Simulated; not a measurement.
# SnAu: a listed cell, distorted in several ways

A set of self-consistent runs on SnAu under random distortions, distortions along a subgroup's directions, swapped elements, distortions that keep the symmetry, to map its energy surface near the listed cell.

Computed with an electronic-structure code (DFT PBE, scalar-relativistic, plane waves, PAW, unless a step's input says otherwise).

### 1 The structure to begin with

It takes space group P6_3/mmc (No. 194, hexagonal). Conventional cell: a = 4.314 Å, b = 4.314 Å, c = 5.512 Å, α = 90.00°, β = 90.00°, γ = 120.00°. Sn (site symmetry -6m2) has 6 Au at 2.85 Å as nearest neighbours. Au (site symmetry -3m) is surrounded by 2 Au at 2.76 Å and 6 Sn at 2.85 Å.

Structure file:

```xyz
4
Lattice="4.3140 0.0000 0.0000 -2.1570 3.7360 0.0000 0.0000 0.0000 5.5120" Properties=species:S:1:pos:R:3 pbc="T T T"
Sn    0.0000    2.4907    1.3780
Sn    2.1570    1.2453    4.1340
Au    0.0000    0.0000    0.0000
Au    0.0000    0.0000    2.7560
```

The structure comes from the Crystallography Open Database.

### 2 One element swapped: Au → Ir, probe on a coarse mesh

The change: Ir takes all sites of Au, and lengths are scaled by 1.011 as a first guess of the size; strain xx, yy, zz, yz, xz, xy = -3.9, -3.9, -3.9, +0.0, +0.0, +0.0 %.

input.yaml reads:

```yaml
crystal:
  lattice:
    - [4.1897141889, 0.0, 0.0]
    - [-2.0948570944, 3.6283989221, 0.0]
    - [0.0, 0.0, 5.3532018857]
  atoms:
    - { symbol: Sn, position: [0.3333333333, 0.6666666667, 0.25] }
    - { symbol: Sn, position: [0.6666666667, 0.3333333333, 0.75] }
    - { symbol: Ir, position: [0.0, 0.0, 0.0] }
    - { symbol: Ir, position: [0.0, 0.0, 0.5] }
basis:
  ecutwfc: 420
kpoints:
  mp_grid: { grid: [6, 6, 4] }
hamiltonian:
  xc: pbe
scf:
  occupations: { method: gaussian, width: 0.1 }
output:
  forces: true
  stress: true
  eigenvalues: true
```

Run with:

```sh
> dft run input.yaml --threads 1 --pin off --max-ram 1331MiB --backend cpu --events-out ev --progress --plain --runs-dir out
```

The program printed, cut to the lines that bear on the results:

```text
[...]
SCF converged after 6 iterations
Free energy (F): -35919.632961 eV
[...]
E sigma→0 (E₀):  -35919.616640 eV
Entropy (-TS):   -0.032642 eV (-8.161 meV/atom)
Fermi energy:    15.478987 eV
[...]
--- Forces (eV/Å), atoms counted from 1 ---
  atom   1  Sn     0.00000000     0.00000000     0.00000000
  atom   2  Sn    -0.00000000    -0.00000000     0.00000000
  atom   3  Ir    -0.00000000    -0.00000000    -0.00000000
  atom   4  Ir     0.00000000     0.00000000     0.00000000
[...]
--- Stress (GPa, compression-positive) ---
       -4.329877      -0.000000       0.000000
        0.000000      -4.329877       0.000000
        0.000000       0.000000       6.772974
  P = ⅓ Tr σ = -0.6289 GPa (-6.289 kbar)
--- Band table (eV; the first three rows and the last of 21) ---
[...]
```

Wall time 3.7 s (1 thread of an Arm CPU, shared host); peak memory 0.36 GiB.

### 3 Substitution of an element: Au → Ir

input.yaml, as its differences from that of step 2:

```diff
@@ -13,3 +13,3 @@
 kpoints:
-  mp_grid: { grid: [6, 6, 4] }
+  mp_grid: { grid: [12, 12, 8] }
 hamiltonian:
```

Run with:

```sh
> dft run input.yaml --threads 1 --pin off --max-ram 1331MiB --backend cpu --events-out ev --progress --plain --runs-dir out
```

The program printed, cut to the lines that bear on the results:

```text
Warning: RAYON_NUM_THREADS=1 ignored (pool sized by the plan → 1); use --threads N
[...]
Pseudopotentials: kind: paw
Pseudopotential: Sn, paw, valence charge 14, recommended cutoff 420 eV (normal), Sn.paw
Pseudopotential: Ir, paw, valence charge 17, recommended cutoff 420 eV (normal), Ir.paw
Functional definition: PBE
[...]
Crystal: 4 atoms, lattice volume = 81.379 Å³
Basis set: ecut = 420 eV, 1583 PW (Γ), exchange–correlation on 60×60×72 points (8 copies of the dense FFT grid, shifted against one another)
Bands: 38, of which v1, the nominal top of the filled ones, is band 31 counted from 1 (30 counted from 0)
Symmetry: 24 space group operations
Space group: P63/mmc (ITA 194), of the structure as read, at distance tolerance 4.3e-5 Å
k-points: 95 of 1152
[...]
SCF iter   1: F=—  HF=-35919.683181 eV  |F-HF|=—  |Δ(HF+E_count)|=         —  Δρ=5.33e-3  dr2=2.24e-2  ethr=1.77e-3  ⟨swp⟩=6.3  Hψ=14250  notcnv=0  defer=2
[...]
SCF iter   6: F=-35919.680676 eV  HF=-35919.680676 eV  |F-HF|=2.82e-9  |Δ(HF+E_count)|=   7.62e-8  Δρ=6.52e-6  dr2=5.33e-8  ethr=1.61e-10  ⟨swp⟩=8.3  Hψ=14794  notcnv=0
[...]
SCF converged after 6 iterations
Free energy (F): -35919.680676 eV
[...]
E sigma→0 (E₀):  -35919.671230 eV
Entropy (-TS):   -0.018892 eV (-4.723 meV/atom)
Fermi energy:    15.445211 eV
[...]
--- Forces (eV/Å), atoms counted from 1 ---
  atom   1  Sn     0.00000000     0.00000000     0.00000000
  atom   2  Sn    -0.00000000    -0.00000000     0.00000000
  atom   3  Ir    -0.00000000     0.00000000    -0.00000000
  atom   4  Ir     0.00000000     0.00000000     0.00000000
[...]
--- Stress (GPa, compression-positive) ---
       -3.902591      -0.000000       0.000000
       -0.000000      -3.902591       0.000000
        0.000000       0.000000       5.482536
  P = ⅓ Tr σ = -0.7742 GPa (-7.742 kbar)
--- Band table (eV; the first three rows and the last of 95) ---
[...]
```

Wall time 15 s (1 thread of an Arm CPU, shared host); peak memory 0.48 GiB.

### 4 A random distortion

What differs from the listed cell: strain xx, yy, zz, yz, xz, xy = +3.0, -0.9, +1.3, -0.3, -1.3, -1.0 %; atoms moved by 0.25 Å root mean square, at most 0.34 Å.

input.yaml reads:

```yaml
crystal:
  lattice:
    - [4.4421241985, -0.0421477648, -0.0564270997]
    - [-2.2575631342, 3.7241916833, 0.0167065705]
    - [-0.07209696, -0.01697696, 5.58189216]
  atoms:
    - { symbol: Sn, position: [0.3152795604, 0.6367204584, 0.2275272134] }
    - { symbol: Sn, position: [0.7145005868, 0.3485607179, 0.7522333091] }
    - { symbol: Au, position: [0.0037267858, 0.0470177955, -0.0350417271] }
    - { symbol: Au, position: [-0.033506933, -0.0322989718, 0.5552830189] }
basis:
  ecutwfc: 420
kpoints:
  mp_grid: { grid: [10, 10, 8] }
hamiltonian:
  xc: pbe
scf:
  occupations: { method: gaussian, width: 0.1 }
output:
  forces: true
  stress: true
  eigenvalues: true
```

Run with:

```sh
> dft run input.yaml --threads 1 --pin off --max-ram 1331MiB --backend cpu --events-out ev --progress --plain --runs-dir out
```

The program printed, cut to the lines that bear on the results:

```text
Warning: RAYON_NUM_THREADS=1 ignored (pool sized by the plan → 1); use --threads N
[...]
[... 2 set-up lines as earlier in the session ...]
Pseudopotential: Au, paw, valence charge 19, recommended cutoff 420 eV (normal), Au.paw
[... 1 set-up line as earlier in the session ...]
[...]
Crystal: 4 atoms, lattice volume = 91.796 Å³
Basis set: ecut = 420 eV, 1799 PW (Γ), exchange–correlation on 60×60×80 points (8 copies of the dense FFT grid, shifted against one another)
Bands: 40, of which v1, the nominal top of the filled ones, is band 33 counted from 1 (32 counted from 0)
Symmetry: 1 space group operations
Space group: P1 (ITA 1), of the structure as read, at distance tolerance 4.5e-5 Å
k-points: 404 of 800 (time reversal used)
[...]
SCF iter   1: F=—  HF=-38345.718270 eV  |F-HF|=—  |Δ(HF+E_count)|=         —  Δρ=2.26e-3  dr2=2.70e-3  ethr=1.77e-3  ⟨swp⟩=7.3  Hψ=68565  notcnv=0  defer=63
[...]
SCF iter   6: F=-38345.719712 eV  HF=-38345.719712 eV  |F-HF|=2.10e-9  |Δ(HF+E_count)|=   5.88e-8  Δρ=8.10e-6  dr2=5.75e-8  ethr=1.52e-10  ⟨swp⟩=8.5  Hψ=89827  notcnv=0
[...]
SCF converged after 6 iterations
Free energy (F): -38345.719712 eV
[...]
E sigma→0 (E₀):  -38345.714711 eV
Entropy (-TS):   -0.010002 eV (-2.500 meV/atom)
Fermi energy:    14.130419 eV
[...]
--- Forces (eV/Å), atoms counted from 1 ---
  atom   1  Sn    -0.08694585     1.11798469     0.96601519
  atom   2  Sn    -1.97464332    -0.47263820    -0.16034612
  atom   3  Au     1.37662681    -0.57074874     7.62177628
  atom   4  Au     0.68470406    -0.07460109    -8.42743023
[...]
--- Stress (GPa, compression-positive) ---
        6.433977      -4.684353       1.775736
       -4.684353      14.010947       3.391927
        1.775737       3.391929      29.841462
  P = ⅓ Tr σ = 16.7621 GPa (167.621 kbar)
--- Band table (eV; the first three rows and the last of 404) ---
[...]
```

It took 2.7 min on 1 thread of an Arm CPU, shared host; peak memory 1.1 GiB.

### 5 Strain and moves within the space group

The change: strain xx, yy, zz, yz, xz, xy = -2.0, -2.0, -0.5, +0.0, +0.0, +0.0 %.

input.yaml reads:

```yaml
crystal:
  lattice:
    - [4.2278478958, 0.0, 0.0]
    - [-2.1139239478, 3.6614236811, 0.0]
    - [0.0, 0.0, 5.48460536]
  atoms:
    - { symbol: Sn, position: [0.3333333333, 0.6666666667, 0.25] }
    - { symbol: Sn, position: [0.6666666667, 0.3333333333, 0.75] }
    - { symbol: Au, position: [0.0, 0.0, 0.0] }
    - { symbol: Au, position: [0.0, 0.0, 0.5] }
basis:
  ecutwfc: 420
kpoints:
  mp_grid: { grid: [12, 12, 8] }
hamiltonian:
  xc: pbe
scf:
  occupations: { method: gaussian, width: 0.1 }
output:
  forces: true
  stress: true
  eigenvalues: true
```

Run with:

```sh
> dft run input.yaml --threads 1 --pin off --max-ram 1331MiB --backend cpu --events-out ev --progress --plain --runs-dir out
```

The program printed, cut to the lines that bear on the results:

```text
Warning: RAYON_NUM_THREADS=1 ignored (pool sized by the plan → 1); use --threads N
[...]
[... 4 set-up lines as earlier in the session ...]
[...]
Crystal: 4 atoms, lattice volume = 84.901 Å³
Basis set: ecut = 420 eV, 1633 PW (Γ), exchange–correlation on 60×60×80 points (8 copies of the dense FFT grid, shifted against one another)
Bands: 40, of which v1, the nominal top of the filled ones, is band 33 counted from 1 (32 counted from 0)
[... 1 set-up line as earlier in the session ...]
Space group: P63/mmc (ITA 194), of the structure as read, at distance tolerance 4.4e-5 Å
k-points: 95 of 1152
[...]
SCF iter   1: F=—  HF=-38347.473594 eV  |F-HF|=—  |Δ(HF+E_count)|=         —  Δρ=1.93e-3  dr2=1.69e-3  ethr=1.77e-3  ⟨swp⟩=7.1  Hψ=15667  notcnv=0  defer=12
[...]
SCF iter   6: F=-38347.474581 eV  HF=-38347.474581 eV  |F-HF|=1.81e-9  |Δ(HF+E_count)|=   3.11e-8  Δρ=1.63e-6  dr2=2.58e-9  ethr=5.35e-11  ⟨swp⟩=6.8  Hψ=17128  notcnv=0
[...]
SCF converged after 6 iterations
Free energy (F): -38347.474581 eV
[...]
E sigma→0 (E₀):  -38347.470757 eV
Entropy (-TS):   -0.007648 eV (-1.912 meV/atom)
Fermi energy:    15.720193 eV
[...]
--- Forces (eV/Å), atoms counted from 1 ---
  atom   1  Sn     0.00000000     0.00000000     0.00000000
  atom   2  Sn    -0.00000000    -0.00000000    -0.00000000
  atom   3  Au     0.00000000    -0.00000000    -0.00000000
  atom   4  Au     0.00000000    -0.00000000     0.00000000
[...]
--- Stress (GPa, compression-positive) ---
       11.836368      -0.000000       0.000000
       -0.000000      11.836368       0.000000
        0.000000       0.000000      12.105981
  P = ⅓ Tr σ = 11.9262 GPa (119.262 kbar)
--- Band table (eV; the first three rows and the last of 95) ---
[...]
```

Run time: 19 s. Hardware: 1 thread of an Arm CPU, shared host; peak memory 0.49 GiB.

### 6 A distortion of lower symmetry

What differs from the listed cell: strain xx, yy, zz, yz, xz, xy = -2.4, -2.4, -0.9, +0.0, +0.0, +0.0 %; atoms moved by 0.15 Å root mean square, at most 0.21 Å.

input.yaml reads:

```yaml
crystal:
  lattice:
    - [4.2086074627, 0.0, 0.0]
    - [-2.1043037313, 3.6447609773, 0.0]
    - [0.0, 0.0, 5.46002184]
  atoms:
    - { symbol: Sn, position: [0.3333333333, 0.6666666667, 0.2884854924] }
    - { symbol: Sn, position: [0.6666666667, 0.3333333333, 0.7115145076] }
    - { symbol: Au, position: [0.0, 0.0, 0.0] }
    - { symbol: Au, position: [0.0, 0.0, 0.5] }
basis:
  ecutwfc: 420
kpoints:
  mp_grid: { grid: [12, 12, 8] }
hamiltonian:
  xc: pbe
scf:
  occupations: { method: gaussian, width: 0.1 }
output:
  forces: true
  stress: true
  eigenvalues: true
  populations: true
```

Run with:

```sh
> dft run input.yaml --threads 1 --pin off --max-ram 1331MiB --backend cpu --events-out ev --progress --plain --runs-dir out
```

The program printed, cut to the lines that bear on the results:

```text
Warning: RAYON_NUM_THREADS=1 ignored (pool sized by the plan → 1); use --threads N
[...]
[... 4 set-up lines as earlier in the session ...]
[...]
Crystal: 4 atoms, lattice volume = 83.753 Å³
Basis set: ecut = 420 eV, 1633 PW (Γ), exchange–correlation on 60×60×80 points (8 copies of the dense FFT grid, shifted against one another)
Bands: 40, of which v1, the nominal top of the filled ones, is band 33 counted from 1 (32 counted from 0)
Symmetry: 12 space group operations
Space group: P-3m1 (ITA 164), of the structure as read, at distance tolerance 4.4e-5 Å
k-points: 131 of 1152
[...]
SCF iter   1: F=—  HF=-38347.063281 eV  |F-HF|=—  |Δ(HF+E_count)|=         —  Δρ=1.93e-3  dr2=2.41e-3  ethr=1.77e-3  ⟨swp⟩=7.1  Hψ=21803  notcnv=0  defer=16
[...]
SCF converged after 6 iterations
Free energy (F): -38347.064123 eV
[...]
E sigma→0 (E₀):  -38347.060773 eV
Entropy (-TS):   -0.006701 eV (-1.675 meV/atom)
Fermi energy:    15.972724 eV
[...]
--- Forces (eV/Å), atoms counted from 1 ---
  atom   1  Sn    -0.00000000    -0.00000000    -1.57422843
  atom   2  Sn     0.00000000     0.00000000     1.57422843
  atom   3  Au     0.00000000     0.00000000     0.00000000
  atom   4  Au     0.00000000    -0.00000000     0.00000000
[...]
--- Stress (GPa, compression-positive) ---
       16.262088       0.000000       0.000000
        0.000000      16.262088       0.000000
        0.000000       0.000000      14.679450
  P = ⅓ Tr σ = 15.7345 GPa (157.345 kbar)
--- Band table (eV; the first three rows and the last of 131) ---
[...]
--- Löwdin populations: 4 sites ---
  site symbol       q [e]
     0     Sn     14.3571
     1     Sn     14.3571
     2     Au     18.5267
     3     Au     18.4093
  spilling = 0.005300 (of n_electrons = 66.000000)
```

Run time: 32 s. Hardware: 1 thread of an Arm CPU, shared host; peak memory 0.54 GiB.

Per atom:

```
atom  Löwdin electrons
 Sn1             14.36
 Sn2             14.36
 Au3             18.53
 Au4             18.41
```

The Löwdin counts miss 0.35 of the 66 electrons, which the atomic orbitals do not span, so they are no charges.

### 7 Summary of results

| step | case | energy (meV/atom) | pressure (GPa) | largest force (eV/Å) | gap on the mesh (eV) |
| --- | --- | --- | --- | --- | --- |
| 3 | substitution of an element: Au → Ir | n/a | -0.8 | 0.00 | 0.00 |
| 4 | a random distortion | +0.0 | 16.8 | 8.46 | 0.00 |
| 5 | strain and moves within the space group | -439.0* | 11.9 | 0.00 | 0.00 |
| 6 | a distortion of lower symmetry | -336.5* | 15.7 | 1.57 | 0.00 |

Energies are counted from step 4, with the smearing taken to zero; a star marks another k mesh, which blurs the difference by a few meV. Other atoms or functionals have another zero of energy (n/a). A gap of 0.00 means a metal on the mesh.

**Reading.** Among the distorted cells of the listed formula and level the largest force, 8.46 eV/Å, acts on Au4 in step 4. The distorted cells of the listed formula and level are metallic on the mesh. Spin-orbit coupling is left out, which matters for the bands of Au, Ir.
